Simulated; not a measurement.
# K+ with COS: structure and interaction energy, part 2 of 3

Gaussian basis.

### Step 7. B97M-V/def2-TZVPPD

The inputs:

ab/in.yaml

```yaml
crystal:
  periodic: [false, false, false]
  atoms:
    - {symbol: K, position_ang: [0.250767, -0.005758, -2.946798]}
    - {symbol: O, position_ang: [0.028630, 0.000265, -0.304356]}
    - {symbol: C, position_ang: [-0.072918, 0.001778, 0.860516]}
    - {symbol: S, position_ang: [-0.206479, 0.003714, 2.390737]}
basis:
  gaussian: {orbitals: "def2-TZVPPD.json"}
total_charge: 1
hamiltonian: {xc: {name: B97M-V}}
```

a/in.yaml

```yaml
crystal:
  periodic: [false, false, false]
  atoms:
    - {symbol: K, position_ang: [0.250767, -0.005758, -2.946798]}
basis:
  gaussian:
    orbitals: "def2-TZVPPD.json"
    ghost_atoms:
      - {symbol: O, position_ang: [0.028630, 0.000265, -0.304356]}
      - {symbol: C, position_ang: [-0.072918, 0.001778, 0.860516]}
      - {symbol: S, position_ang: [-0.206479, 0.003714, 2.390737]}
total_charge: 1
hamiltonian: {xc: {name: B97M-V}}
```

b/in.yaml

```yaml
crystal:
  periodic: [false, false, false]
  atoms:
    - {symbol: O, position_ang: [0.028630, 0.000265, -0.304356]}
    - {symbol: C, position_ang: [-0.072918, 0.001778, 0.860516]}
    - {symbol: S, position_ang: [-0.206479, 0.003714, 2.390737]}
basis:
  gaussian:
    orbitals: "def2-TZVPPD.json"
    ghost_atoms:
      - {symbol: K, position_ang: [0.250767, -0.005758, -2.946798]}
hamiltonian: {xc: {name: B97M-V}}
```

One command serves all of them, each in its own folder.

Run with:

```sh
$ dft run in.yaml --threads 2 --pin off --events-out ev --progress --plain --max-ram 5222MiB
```

Output in ab, shortened:

```text
Functional definition: B97M-V
  name "B97M-V"
  cite "Mardirossian & Head-Gordon, J. Chem. Phys. 142, 074111 (2015) doi:10.1063/1.4907719"
  cite "Becke, J. Chem. Phys. 107, 8554 (1997) doi:10.1063/1.475007"
  cite "Vydrov & Van Voorhis, J. Chem. Phys. 133, 244103 (2010) doi:10.1063/1.3521275"
  # Of w^i u^j: cxij and so on, Table III.
[...]
  gx(w, u) = cx00 + cx01*u + cx02*u^2 + (cx10 + cx11*u)*w
[...]
  gos(w, u) = cos00 + cos01*u + cos03*u^3 + cos10*w + cos32*w^3*u^2
[...]
      + integral(e_c_pw_mod_opposite_spin*gos(b97_w_opposite, b97_u_opposite)) + vv10(b, c)
1006 factors; their error is unknown
[...]
mean field -30234.48759106 eV, -1111.0969252997 hartree, gradient 4.6e-5 eV, S^2 0.000000; 0 other end points of the search recorded, 0 dependent functions left out
reference -30234.48766603 eV, -1111.0969280548 hartree; 24, 24 occupied and 140, 140 virtual orbitals, 1006 factors
Total energy: -30234.48766603 eV, -1111.0969280548 hartree
```

a printed, shortened:

```text
Functional definition: B97M-V
  name "B97M-V"
  cite "Mardirossian & Head-Gordon, J. Chem. Phys. 142, 074111 (2015) doi:10.1063/1.4907719"
  cite "Becke, J. Chem. Phys. 107, 8554 (1997) doi:10.1063/1.475007"
  cite "Vydrov & Van Voorhis, J. Chem. Phys. 133, 244103 (2010) doi:10.1063/1.3521275"
  # Of w^i u^j: cxij and so on, Table III.
[...]
  gx(w, u) = cx00 + cx01*u + cx02*u^2 + (cx10 + cx11*u)*w
[...]
  gos(w, u) = cos00 + cos01*u + cos03*u^3 + cos10*w + cos32*w^3*u^2
[...]
      + integral(e_c_pw_mod_opposite_spin*gos(b97_w_opposite, b97_u_opposite)) + vv10(b, c)
983 factors; their error is unknown
[...]
mean field -16315.86738217 eV, -599.5970670025 hartree, gradient 7.2e-6 eV, S^2 0.000000; 0 other end points of the search recorded, 0 dependent functions left out
reference -16315.86741089 eV, -599.5970680580 hartree; 9, 9 occupied and 155, 155 virtual orbitals, 983 factors
Total energy: -16315.86741089 eV, -599.5970680580 hartree
```

b printed, shortened:

```text
Functional definition: B97M-V
  name "B97M-V"
  cite "Mardirossian & Head-Gordon, J. Chem. Phys. 142, 074111 (2015) doi:10.1063/1.4907719"
  cite "Becke, J. Chem. Phys. 107, 8554 (1997) doi:10.1063/1.475007"
  cite "Vydrov & Van Voorhis, J. Chem. Phys. 133, 244103 (2010) doi:10.1063/1.3521275"
  # Of w^i u^j: cxij and so on, Table III.
[...]
  gx(w, u) = cx00 + cx01*u + cx02*u^2 + (cx10 + cx11*u)*w
[...]
  gos(w, u) = cos00 + cos01*u + cos03*u^3 + cos10*w + cos32*w^3*u^2
[...]
      + integral(e_c_pw_mod_opposite_spin*gos(b97_w_opposite, b97_u_opposite)) + vv10(b, c)
934 factors; their error is unknown
[...]
mean field -13918.12814978 eV, -511.4817754583 hartree, gradient 3.4e-5 eV, S^2 0.000000; 0 other end points of the search recorded, 0 dependent functions left out
reference -13918.12822246 eV, -511.4817781294 hartree; 15, 15 occupied and 149, 149 virtual orbitals, 934 factors
Total energy: -13918.12822246 eV, -511.4817781294 hartree
```

Times: 9.5 s (ab), 4.4 s (a), 7.5 s (b) on 2 threads of Arm Neoverse V1, shared host.

E(ab) − E(a) − E(b) = -492 meV.

### Step 8. CCSD(T)/def2-TZVPPD

The same edit goes into each in.yaml of step 7 (ab, a, b):

```diff
-hamiltonian: {xc: {name: B97M-V}}
+correlation: {method: ccsd_t}
```

The same command starts each run, in its folder.

Run with:

```sh
$ dft run in.yaml --threads 2 --pin off --events-out ev --progress --plain --max-ram 5222MiB
```

ab printed, shortened:

```text
Functional definition: HF
  name "HF"
  cite "Fock, Z. Phys. 61, 126 (1930) doi:10.1007/BF01340294"
  parent pbe
[...]
1118 factors; integrals over basis functions are off by at most 1.2e-3 eV
[...]
mean field -30187.27512750 eV, -1109.3618992657 hartree, gradient 5.5e-6 eV, S^2 0.000000; 0 other end points of the search recorded, 0 dependent functions left out
12 core orbitals not correlated: weight in the atoms' cores, before any rotation towards them, 1.000 or more for the frozen orbitals, at most 0.000 for the correlated occupied ones
reference -30187.27512750 eV, -1109.3618992657 hartree; 12, 12 occupied and 140, 140 virtual orbitals, 1118 factors
second order -19.05217164 eV of doubles, -0.00000000 eV of singles
cycle   1  -18.80690953 eV  change    2.5e-1 eV  update   1.2e-1
[...]
cycle   9  -19.44172584 eV  change   -2.7e-5 eV  update   2.2e-5
perturbative correction -0.91042212 eV, -0.0334573959 hartree
Total energy: -30207.62727546 eV, -1110.1098269080 hartree
```

a printed, shortened:

```text
Functional definition: HF
  name "HF"
  cite "Fock, Z. Phys. 61, 126 (1930) doi:10.1007/BF01340294"
  parent pbe
[...]
1122 factors; integrals over basis functions are off by at most 1.2e-3 eV
[...]
mean field -16299.78794403 eV, -599.0061585500 hartree, gradient 2.7e-6 eV, S^2 0.000000; 0 other end points of the search recorded, 0 dependent functions left out
5 core orbitals not correlated: weight in the atoms' cores, before any rotation towards them, 1.000 or more for the frozen orbitals, at most 0.000 for the correlated occupied ones
reference -16299.78794403 eV, -599.0061585500 hartree; 4, 4 occupied and 155, 155 virtual orbitals, 1122 factors
second order -4.13465807 eV of doubles, -0.00000000 eV of singles
cycle   1  -4.41026788 eV  change   -2.8e-1 eV  update   1.9e-2
[...]
cycle   6  -4.45177873 eV  change   -2.3e-6 eV  update   4.3e-6
perturbative correction -0.04670695 eV, -0.0017164488 hartree
Total energy: -16304.28642971 eV, -599.1714748497 hartree
```

Output in b, shortened:

```text
Functional definition: HF
  name "HF"
  cite "Fock, Z. Phys. 61, 126 (1930) doi:10.1007/BF01340294"
  parent pbe
[...]
984 factors; integrals over basis functions are off by at most 1.2e-3 eV
[...]
mean field -13887.00681745 eV, -510.3380875899 hartree, gradient 2.0e-6 eV, S^2 0.000000; 0 other end points of the search recorded, 0 dependent functions left out
7 core orbitals not correlated: weight in the atoms' cores, before any rotation towards them, 1.000 or more for the frozen orbitals, at most 0.000 for the correlated occupied ones
reference -13887.00681745 eV, -510.3380875899 hartree; 8, 8 occupied and 149, 149 virtual orbitals, 984 factors
second order -14.93284410 eV of doubles, -0.00000000 eV of singles
cycle   1  -14.38173392 eV  change    5.5e-1 eV  update   1.3e-1
[...]
cycle   9  -14.99219664 eV  change   -1.2e-5 eV  update   1.9e-5
perturbative correction -0.86652413 eV, -0.0318441744 hartree
Total energy: -13902.86553821 eV, -510.9208848286 hartree
```

Wall times: 12 s (ab), 4.1 s (a), 7.5 s (b) on 2 threads of Arm Neoverse V1, shared host; peak memory 0.93 GiB.

Interaction energy, ab − a − b: -475 meV.

### Step 9. MP2/def2-QZVPPD

ab/in.yaml: that of step 8 with these lines changed.

```diff
@@ -8,4 +8,4 @@
 basis:
-  gaussian: {orbitals: "def2-TZVPPD.json"}
+  gaussian: {orbitals: "def2-QZVPPD.json"}
 total_charge: 1
-correlation: {method: ccsd_t}
+correlation: {method: mp2}
```

a/in.yaml: that of step 8 with these lines changed.

```diff
@@ -6,3 +6,3 @@
   gaussian:
-    orbitals: "def2-TZVPPD.json"
+    orbitals: "def2-QZVPPD.json"
     ghost_atoms:
@@ -12,2 +12,2 @@
 total_charge: 1
-correlation: {method: ccsd_t}
+correlation: {method: mp2}
```

b/in.yaml: that of step 8 with these lines changed.

```diff
@@ -8,5 +8,5 @@
   gaussian:
-    orbitals: "def2-TZVPPD.json"
+    orbitals: "def2-QZVPPD.json"
     ghost_atoms:
       - {symbol: K, position_ang: [0.250767, -0.005758, -2.946798]}
-correlation: {method: ccsd_t}
+correlation: {method: mp2}
```

One command serves all of them, each in its own folder.

Run with:

```sh
$ dft run in.yaml --threads 2 --pin off --events-out ev --progress --plain --max-ram 5222MiB
```

Log of ab, shortened:

```text
Functional definition: HF
  name "HF"
  cite "Fock, Z. Phys. 61, 126 (1930) doi:10.1007/BF01340294"
  parent pbe
[...]
1695 factors; integrals over basis functions are off by at most 1.1e-3 eV
[...]
mean field -30187.99468710 eV, -1109.3883425932 hartree, gradient 3.5e-6 eV, S^2 0.000000; 0 other end points of the search recorded, 0 dependent functions left out
12 core orbitals not correlated: weight in the atoms' cores, before any rotation towards them, 1.000 or more for the frozen orbitals, at most 0.000 for the correlated occupied ones
reference -30187.99468710 eV, -1109.3883425932 hartree; 12, 12 occupied and 254, 254 virtual orbitals, 1695 factors
second order -21.45299516 eV of doubles, -0.00000000 eV of singles
Total energy: -30209.44768226 eV, -1110.1767256238 hartree
```

Output in a, shortened:

```text
Functional definition: HF
  name "HF"
  cite "Fock, Z. Phys. 61, 126 (1930) doi:10.1007/BF01340294"
  parent pbe
[...]
1694 factors; integrals over basis functions are off by at most 1.1e-3 eV
[...]
mean field -16300.09145047 eV, -599.0173122060 hartree, gradient 1.7e-6 eV, S^2 0.000000; 0 other end points of the search recorded, 0 dependent functions left out
5 core orbitals not correlated: weight in the atoms' cores, before any rotation towards them, 1.000 or more for the frozen orbitals, at most 0.000 for the correlated occupied ones
reference -16300.09145047 eV, -599.0173122060 hartree; 4, 4 occupied and 269, 269 virtual orbitals, 1694 factors
second order -5.43512285 eV of doubles, -0.00000000 eV of singles
Total energy: -16305.52657332 eV, -599.2170492865 hartree
```

b printed, shortened:

```text
Functional definition: HF
  name "HF"
  cite "Fock, Z. Phys. 61, 126 (1930) doi:10.1007/BF01340294"
  parent pbe
[...]
1687 factors; integrals over basis functions are off by at most 1.1e-3 eV
[...]
mean field -13887.41785765 eV, -510.3531930386 hartree, gradient 2.2e-6 eV, S^2 0.000000; 0 other end points of the search recorded, 0 dependent functions left out
7 core orbitals not correlated: weight in the atoms' cores, before any rotation towards them, 1.000 or more for the frozen orbitals, at most 0.000 for the correlated occupied ones
reference -13887.41785765 eV, -510.3531930386 hartree; 8, 8 occupied and 263, 263 virtual orbitals, 1687 factors
second order -16.01917792 eV of doubles, -0.00000000 eV of singles
Total energy: -13903.43703557 eV, -510.9418869689 hartree
```

They took 8.5 s (ab), 4.7 s (a), 7 s (b) on 2 threads of Arm Neoverse V1, shared host; peak memory 0.82 GiB.

Interaction energy, ab − a − b: -484 meV.

### Step 10. Hartree-Fock/STO-3G

ab/in.yaml: that of step 9 with these lines changed.

```diff
@@ -8,4 +8,4 @@
 basis:
-  gaussian: {orbitals: "def2-QZVPPD.json"}
+  gaussian: {orbitals: STO-3G}
 total_charge: 1
-correlation: {method: mp2}
+hamiltonian: {xc: hf}
```

a/in.yaml: that of step 9 with these lines changed.

```diff
@@ -6,3 +6,3 @@
   gaussian:
-    orbitals: "def2-QZVPPD.json"
+    orbitals: STO-3G
     ghost_atoms:
@@ -12,2 +12,2 @@
 total_charge: 1
-correlation: {method: mp2}
+hamiltonian: {xc: hf}
```

b/in.yaml: that of step 9 with these lines changed.

```diff
@@ -8,5 +8,5 @@
   gaussian:
-    orbitals: "def2-QZVPPD.json"
+    orbitals: STO-3G
     ghost_atoms:
       - {symbol: K, position_ang: [0.250767, -0.005758, -2.946798]}
-correlation: {method: mp2}
+hamiltonian: {xc: hf}
```

The same command starts each run, in its folder.

Run with:

```sh
$ dft run in.yaml --threads 2 --pin off --events-out ev --progress --plain --max-ram 5222MiB
```

Log of ab, shortened:

```text
Functional definition: HF
  name "HF"
  cite "Fock, Z. Phys. 61, 126 (1930) doi:10.1007/BF01340294"
  parent pbe
[...]
395 factors; integrals over basis functions are off by at most 8.7e-5 eV
[...]
mean field -29863.06230326 eV, -1097.4472977342 hartree, gradient 1.9e-5 eV, S^2 0.000000; 0 other end points of the search recorded, 0 dependent functions left out
reference -29863.06230326 eV, -1097.4472977342 hartree; 24, 24 occupied and 8, 8 virtual orbitals, 395 factors
Total energy: -29863.06230326 eV, -1097.4472977342 hartree
```

Log of a, shortened:

```text
Functional definition: HF
  name "HF"
  cite "Fock, Z. Phys. 61, 126 (1930) doi:10.1007/BF01340294"
  parent pbe
[...]
323 factors; integrals over basis functions are off by at most 1.6e-3 eV
[...]
mean field -16136.62280504 eV, -593.0099502893 hartree, gradient 1.6e-5 eV, S^2 0.000000; 0 other end points of the search recorded, 0 dependent functions left out
reference -16136.62280504 eV, -593.0099502893 hartree; 9, 9 occupied and 23, 23 virtual orbitals, 323 factors
Total energy: -16136.62280504 eV, -593.0099502893 hartree
```

b printed, shortened:

```text
Functional definition: HF
  name "HF"
  cite "Fock, Z. Phys. 61, 126 (1930) doi:10.1007/BF01340294"
  parent pbe
[...]
346 factors; integrals over basis functions are off by at most 1.7e-3 eV
[...]
mean field -13725.93853062 eV, -504.4189372251 hartree, gradient 2.4e-5 eV, S^2 0.000000; 0 other end points of the search recorded, 0 dependent functions left out
reference -13725.93853062 eV, -504.4189372251 hartree; 15, 15 occupied and 17, 17 virtual orbitals, 346 factors
Total energy: -13725.93853062 eV, -504.4189372251 hartree
```

Times: 0.15 s (ab), 0.1 s (a), 0.1 s (b) on 2 threads of Arm Neoverse V1, shared host.

Interaction energy, ab − a − b: -501 meV.

### Step 11. SPW92/def2-SVP

ab/in.yaml: that of step 10 with these lines changed.

```diff
@@ -8,4 +8,4 @@
 basis:
-  gaussian: {orbitals: STO-3G}
+  gaussian: {orbitals: def2-SVP}
 total_charge: 1
-hamiltonian: {xc: hf}
+hamiltonian: {xc: lda}
```

a/in.yaml: that of step 10 with these lines changed.

```diff
@@ -6,3 +6,3 @@
   gaussian:
-    orbitals: STO-3G
+    orbitals: def2-SVP
     ghost_atoms:
@@ -12,2 +12,2 @@
 total_charge: 1
-hamiltonian: {xc: hf}
+hamiltonian: {xc: lda}
```

b/in.yaml: that of step 10 with these lines changed.

```diff
@@ -8,5 +8,5 @@
   gaussian:
-    orbitals: STO-3G
+    orbitals: def2-SVP
     ghost_atoms:
       - {symbol: K, position_ang: [0.250767, -0.005758, -2.946798]}
-hamiltonian: {xc: hf}
+hamiltonian: {xc: lda}
```

One command serves all of them, each in its own folder.

Run with:

```sh
$ dft run in.yaml --threads 2 --pin off --events-out ev --progress --plain --max-ram 5222MiB
```

ab printed, shortened:

```text
Functional definition: SPW92
  name "SPW92"
  cite "Dirac, Proc. Camb. Phil. Soc. 26, 376 (1930) doi:10.1017/S0305004100016108"
  cite "Slater, Phys. Rev. 81, 385 (1951) doi:10.1103/PhysRev.81.385"
  cite "Perdew & Wang, Phys. Rev. B 45, 13244 (1992) doi:10.1103/PhysRevB.45.13244"
[...]
782 factors; their error is unknown
[...]
mean field -30124.03175547 eV, -1107.0377482113 hartree, gradient 4.4e-5 eV, S^2 0.000000; 0 other end points of the search recorded, 0 dependent functions left out
reference -30124.03182864 eV, -1107.0377509005 hartree; 24, 24 occupied and 46, 46 virtual orbitals, 782 factors
Total energy: -30124.03182864 eV, -1107.0377509005 hartree
```

Log of a, shortened:

```text
Functional definition: SPW92
  name "SPW92"
  cite "Dirac, Proc. Camb. Phil. Soc. 26, 376 (1930) doi:10.1017/S0305004100016108"
  cite "Slater, Phys. Rev. 81, 385 (1951) doi:10.1103/PhysRev.81.385"
  cite "Perdew & Wang, Phys. Rev. B 45, 13244 (1992) doi:10.1103/PhysRevB.45.13244"
[...]
619 factors; their error is unknown
[...]
mean field -16270.42127388 eV, -597.9269533274 hartree, gradient 6.6e-7 eV, S^2 0.000000; 0 other end points of the search recorded, 0 dependent functions left out
reference -16270.42128986 eV, -597.9269539148 hartree; 9, 9 occupied and 61, 61 virtual orbitals, 619 factors
Total energy: -16270.42128986 eV, -597.9269539148 hartree
```

Output in b, shortened:

```text
Functional definition: SPW92
  name "SPW92"
  cite "Dirac, Proc. Camb. Phil. Soc. 26, 376 (1930) doi:10.1017/S0305004100016108"
  cite "Slater, Phys. Rev. 81, 385 (1951) doi:10.1103/PhysRev.81.385"
  cite "Perdew & Wang, Phys. Rev. B 45, 13244 (1992) doi:10.1103/PhysRevB.45.13244"
[...]
688 factors; their error is unknown
[...]
mean field -13853.02841695 eV, -509.0894044031 hartree, gradient 7.2e-6 eV, S^2 0.000000; 0 other end points of the search recorded, 0 dependent functions left out
reference -13853.02848385 eV, -509.0894068616 hartree; 15, 15 occupied and 55, 55 virtual orbitals, 688 factors
Total energy: -13853.02848385 eV, -509.0894068616 hartree
```

They took 0.55 s (ab), 0.4 s (a), 0.45 s (b) on 2 threads of Arm Neoverse V1, shared host.

E(ab) − E(a) − E(b) = -582 meV.

[end of part 2 of 3]
